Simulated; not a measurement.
# ZrP2 (Pnma): relaxation of cell and ions, by script

The task is a relaxation of cell and ions, for ZrP2 (Pnma).

Computed with an electronic-structure code, driven from Python. Level of theory: DFT PBEsol, plane waves, PAW.

## Step 1: Starting point

Symmetry: Pnma, No. 62, orthorhombic system. The conventional cell has a = 6.505 Å, b = 3.517 Å, c = 8.757 Å, α = 90.00°, β = 90.00°, γ = 90.00°. Zr (site symmetry m) has 9 P at 2.70 to 2.81 Å as nearest neighbours. Around P (site symmetry m) lie 5 Zr at 2.70 to 2.81 Å and 2 P at 2.76 Å. P (site symmetry m) is surrounded by 4 P at 2.36 to 2.76 Å and 4 Zr at 2.70 to 2.75 Å.

The script holds or builds the structure itself.

## Step 2: Script

File vcrelax_zrp2.py:

```python
from pathlib import Path

import dft as az
from ase import Atoms
from ase.data import atomic_numbers
from ase.io import write
import matplotlib.pyplot as plt
import numpy as np
import spglib

config = {
    "functional": "PBEsol",
    "cutoff": 470,
    "smearing": "fermi_dirac",
    "smearing_width": 0.05,
    "mesh": (4, 8, 3),
    "force_tol": 0.01,
}

def edges_and_angles(cell):
    cell = np.asarray(cell)
    a, b, c = np.linalg.norm(cell, axis=1)
    cosines = cell[1] @ cell[2] / (b * c), cell[0] @ cell[2] / (a * c), cell[0] @ cell[1] / (a * b)
    return (a, b, c, *np.degrees(np.arccos(cosines)))


def main() -> None:
    zrp2 = (
        az.Lattice.of((6.505, 0.0, 0.0), (0.0, 3.5169, 0.0), (0.0, 0.0, 8.757))
        .atom("Zr", (0.28038, 0.25, 0.16277))
        .atom("Zr", (0.21962, 0.75, 0.66277))
        .atom("Zr", (0.78038, 0.25, 0.33723))
        .atom("Zr", (0.71962, 0.75, 0.83723))
        .atom("P", (0.9049, 0.25, 0.6446))
        .atom("P", (0.5951, 0.75, 0.1446))
        .atom("P", (0.4049, 0.25, 0.8554))
        .atom("P", (0.0951, 0.75, 0.3554))
        .atom("P", (0.8908, 0.25, 0.0396))
        .atom("P", (0.6092, 0.75, 0.5396))
        .atom("P", (0.3908, 0.25, 0.4604))
        .atom("P", (0.1092, 0.75, 0.9604))
    )

    model = (
        zrp2.calculation()
        .functional(config["functional"])
        .basis(config["cutoff"])
        .occupations(config["smearing"], width=config["smearing_width"])
        .kpoints(mesh=config["mesh"])
        .relax(force_tolerance=config["force_tol"], fix_cell=["volume"])
        .potential_components()
    )
    steps = []


    def collect(event):
        if event["event"] == "relax_step":
            steps.append(event["data"])


    result = model.session().plan().execute(on_event=collect)
    rep = result.report
    print("step   energy (eV)     max comp. (eV/A)   P (GPa)  SCF")
    for s in steps:
        print(f"{s['step']:4d} {s['lagrangian_ev']:15.5f} {s['allowed_force_max_ev_ang']:12.4f} {s['pressure_gpa']:10.3f} {s['n_scf']:5d}")

    first, last = steps[0], steps[-1]
    symbols = [site.symbol for site in result.lattice.sites]
    print(f"energy gained {first['lagrangian_ev'] - last['lagrangian_ev']:.4f} eV in {len(steps) - 1} steps")
    for label, vectors in (("before", first["cell_ang"]), ("after", result.lattice.cell_ang)):
        print(label, "a b c (A) {:.4f} {:.4f} {:.4f}  angles {:.2f} {:.2f} {:.2f}".format(*edges_and_angles(vectors)), f" V = {abs(np.linalg.det(vectors)):.3f} A^3")
    print("final stress xx yy zz (GPa, compression positive):", np.round(np.diag(rep["stress_gpa"]), 3) + 0.0)

    print("relaxed fractional positions")
    for site in result.lattice.sites:
        print(f"  {site.symbol:2s}", " ".join(f"{v % 1:8.5f}" for v in np.round(site.position_frac, 5)))

    relaxed = Atoms(symbols, positions=[site.position_ang for site in result.lattice.sites], cell=result.lattice.cell_ang, pbc=True)
    write("relaxed.cif", relaxed, format="cif")

    fig, (top, bottom) = plt.subplots(2, 1, sharex=True, figsize=(4.5, 4))
    top.plot([s["lagrangian_ev"] - last["lagrangian_ev"] for s in steps], "o-")
    top.set_ylabel("E - E(final) (eV)")
    bottom.semilogy([max(s["allowed_force_max_ev_ang"], 1e-6) for s in steps], "s-")
    bottom.set(xlabel="step", ylabel="largest force (eV/A)")
    fig.tight_layout()
    fig.savefig("relax.png", dpi=100)

    fractions = [site.position_frac for site in result.lattice.sites]
    numbers = [atomic_numbers[s] for s in symbols]
    for tolerance in (1e-3, 1e-2, 1e-1):
        print(f"space group at {tolerance} A:", spglib.get_spacegroup((result.lattice.cell_ang, fractions, numbers), symprec=tolerance))

    print(f"free energy      {rep['free_energy_ev']:.5f} eV")
    print(f"per atom         {rep['free_energy_ev'] / len(result.lattice.sites):.5f} eV")
    print(f"SCF iterations   {rep['n_iterations']}  (converged: {rep['converged']})")

    folder = Path(result.write_results("parts"))
    text = (folder / "v_comp_z.tsv").read_text().splitlines()
    rows = np.array([line.split() for line in text if not line.startswith("#")], dtype=float)
    print(text[0])
    print(np.array2string(rows[:: max(len(rows) // 12, 1)], precision=3, suppress_small=True))

    terms = rep["components"]
    print({name: round(terms[name], 3) for name in ("e_kinetic", "e_hartree", "e_xc", "e_local", "e_nonlocal", "e_ewald", "e_paw") if name in terms})


if __name__ == "__main__":
    main()
```

## Step 3: The run

Launch:

```console
$ python vcrelax_zrp2.py
```

The program printed:

```text
step   energy (eV)     max comp. (eV/A)   P (GPa)  SCF
   1    -22447.99542       0.1087     -3.554     6
   2    -22447.99812       0.1003     -3.887     5
   3    -22448.00528       0.0536     -3.778     5
   4    -22448.00483       0.0708     -3.843     5
   5    -22448.00597       0.0040     -3.819     7
   6    -22448.00597       0.0040     -3.819     4
energy gained 0.0106 eV in 5 steps
before a b c (A) 6.5050 3.5169 8.7570  angles 90.00 90.00 90.00  V = 200.338 A^3
after a b c (A) 6.4863 3.5108 8.7975  angles 90.00 90.00 90.00  V = 200.338 A^3
final stress xx yy zz (GPa, compression positive): [-3.828 -3.81  -3.821]
relaxed fractional positions
  Zr  0.27788  0.25000  0.16334
  Zr  0.22212  0.75000  0.66334
  Zr  0.77788  0.25000  0.33666
  Zr  0.72212  0.75000  0.83666
  P   0.90408  0.25000  0.64309
  P   0.59592  0.75000  0.14309
  P   0.40408  0.25000  0.85691
  P   0.09592  0.75000  0.35691
  P   0.88880  0.25000  0.03988
  P   0.61120  0.75000  0.53988
  P   0.38880  0.25000  0.46012
  P   0.11120  0.75000  0.96012
space group at 0.001 A: Pnma (62)
space group at 0.01 A: Pnma (62)
space group at 0.1 A: Pnma (62)
free energy      -22448.00597 eV
per atom         -1870.66716 eV
SCF iterations   4  (converged: True)
# z_ang	v_loc[eV]	v_h[eV]	v_xc[eV]
[[  0.     13.405  -8.252 -11.137]
 [  0.687   7.572  -3.44  -11.485]
 [  1.375  -3.492   4.442 -12.075]
 [  2.062   3.313   4.239 -10.922]
 [  2.749  -2.231   5.142 -11.658]
 [  3.437   1.748   0.341 -11.904]
 [  4.124  12.901  -7.474 -11.212]
 [  4.811  11.919  -6.492 -11.259]
 [  5.498  -0.733   2.064 -12.074]
 [  6.186  -0.373   4.958 -11.39 ]
 [  6.873   1.694   4.588 -11.119]
 [  7.56   -2.561   3.458 -12.136]
 [  8.248  10.123  -5.126 -11.345]]
{'e_kinetic': 1907.223, 'e_hartree': 955.373, 'e_xc': -1141.418, 'e_local': -2978.026, 'e_nonlocal': 592.393, 'e_ewald': -5752.641, 'e_paw': -16031.927}
```

Wall time 4.7 min (1 thread of Arm Neoverse N1, shared host); peak memory 0.79 GiB.

File relaxed.cif afterwards:

```cif
data_image0
_chemical_formula_structural       Zr4P8
_chemical_formula_sum              "Zr4 P8"
_cell_length_a       6.486348987419328
_cell_length_b       3.510757388559487
_cell_length_c       8.797545878532466
_cell_angle_alpha    90.0
_cell_angle_beta     90.0
_cell_angle_gamma    90.0

_space_group_name_H-M_alt    "P 1"
_space_group_IT_number       1

loop_
  _space_group_symop_operation_xyz
  'x, y, z'

loop_
  _atom_site_type_symbol
  _atom_site_label
  _atom_site_symmetry_multiplicity
  _atom_site_fract_x
  _atom_site_fract_y
  _atom_site_fract_z
  _atom_site_occupancy
  Zr  Zr1       1.0  0.2778777860461371  0.25  0.16333726427759113  1.0000
  Zr  Zr2       1.0  0.22212221395386283  0.7500000000000001  0.6633372642775912  1.0000
  Zr  Zr3       1.0  0.7778777860461371  0.25  0.3366627357224088  1.0000
  Zr  Zr4       1.0  0.7221222139538629  0.7500000000000001  0.8366627357224088  1.0000
  P   P1        1.0  0.9040816381765912  0.25  0.6430886309471051  1.0000
  P   P2        1.0  0.5959183618234087  0.7500000000000001  0.1430886309471051  1.0000
  P   P3        1.0  0.40408163817659115  0.25  0.8569113690528948  1.0000
  P   P4        1.0  0.09591836182340882  0.7500000000000001  0.35691136905289494  1.0000
  P   P5        1.0  0.8887975425078093  0.25  0.03988083764924129  1.0000
  P   P6        1.0  0.6112024574921906  0.7500000000000001  0.5398808376492412  1.0000
  P   P7        1.0  0.3887975425078093  0.25  0.4601191623507587  1.0000
  P   P8        1.0  0.11120245749219078  0.7500000000000001  0.9601191623507586  1.0000
```

## Step 4: The run's own record

The report of the run holds:

| item | value |
| --- | --- |
| SCF cycles in all | 32 |
| k-points solved | 30 |
| plane waves | 4633 |
| bands | 56 |
| valence electrons | 88 |
| free energy (eV) | -22448.00597 |
| Fermi level (eV) | 12.889 |
| lowest empty less highest filled level on the mesh, by band count (eV) | -0.375 |
| pressure (GPa; positive when compressed) | -3.82 |

## Step 5: The relaxation, step by step

Step by step:

```
step  energy from step 1 (eV/cell)  largest force component (eV/Å)  pressure (GPa)  volume (Å³)
   1                        0.0000                          0.1087           -3.55       200.34
   2                       -0.0027                          0.1003           -3.89       200.34
   3                       -0.0099                          0.0536           -3.78       200.34
   4                       -0.0094                          0.0708           -3.84       200.34
   5                       -0.0106                          0.0040           -3.82       200.34
   6                       -0.0106                          0.0040           -3.82       200.34
```

Step 1 is the start. Step 6 repeats the geometry before it on a plane-wave basis chosen anew for that cell, so its energy need not be comparable with the rows above. Step 4 was tried and not accepted.

|  | before | after | change |
| --- | --- | --- | --- |
| a (Å) | 6.505 | 6.486 | -0.3 % |
| b (Å) | 3.517 | 3.511 | -0.2 % |
| c (Å) | 8.757 | 8.798 | +0.5 % |
| volume (Å³/atom) | 16.69 | 16.69 | 0.0 % |
| shortest distance (Å) | 2.365 | 2.378 | +0.6 % |
| space group (0.01 Å) | Pnma | Pnma | same |

The run keeps the 8 symmetry operations of the start, so it could not have lowered the symmetry.

(Part 1 of 2 ends here.)
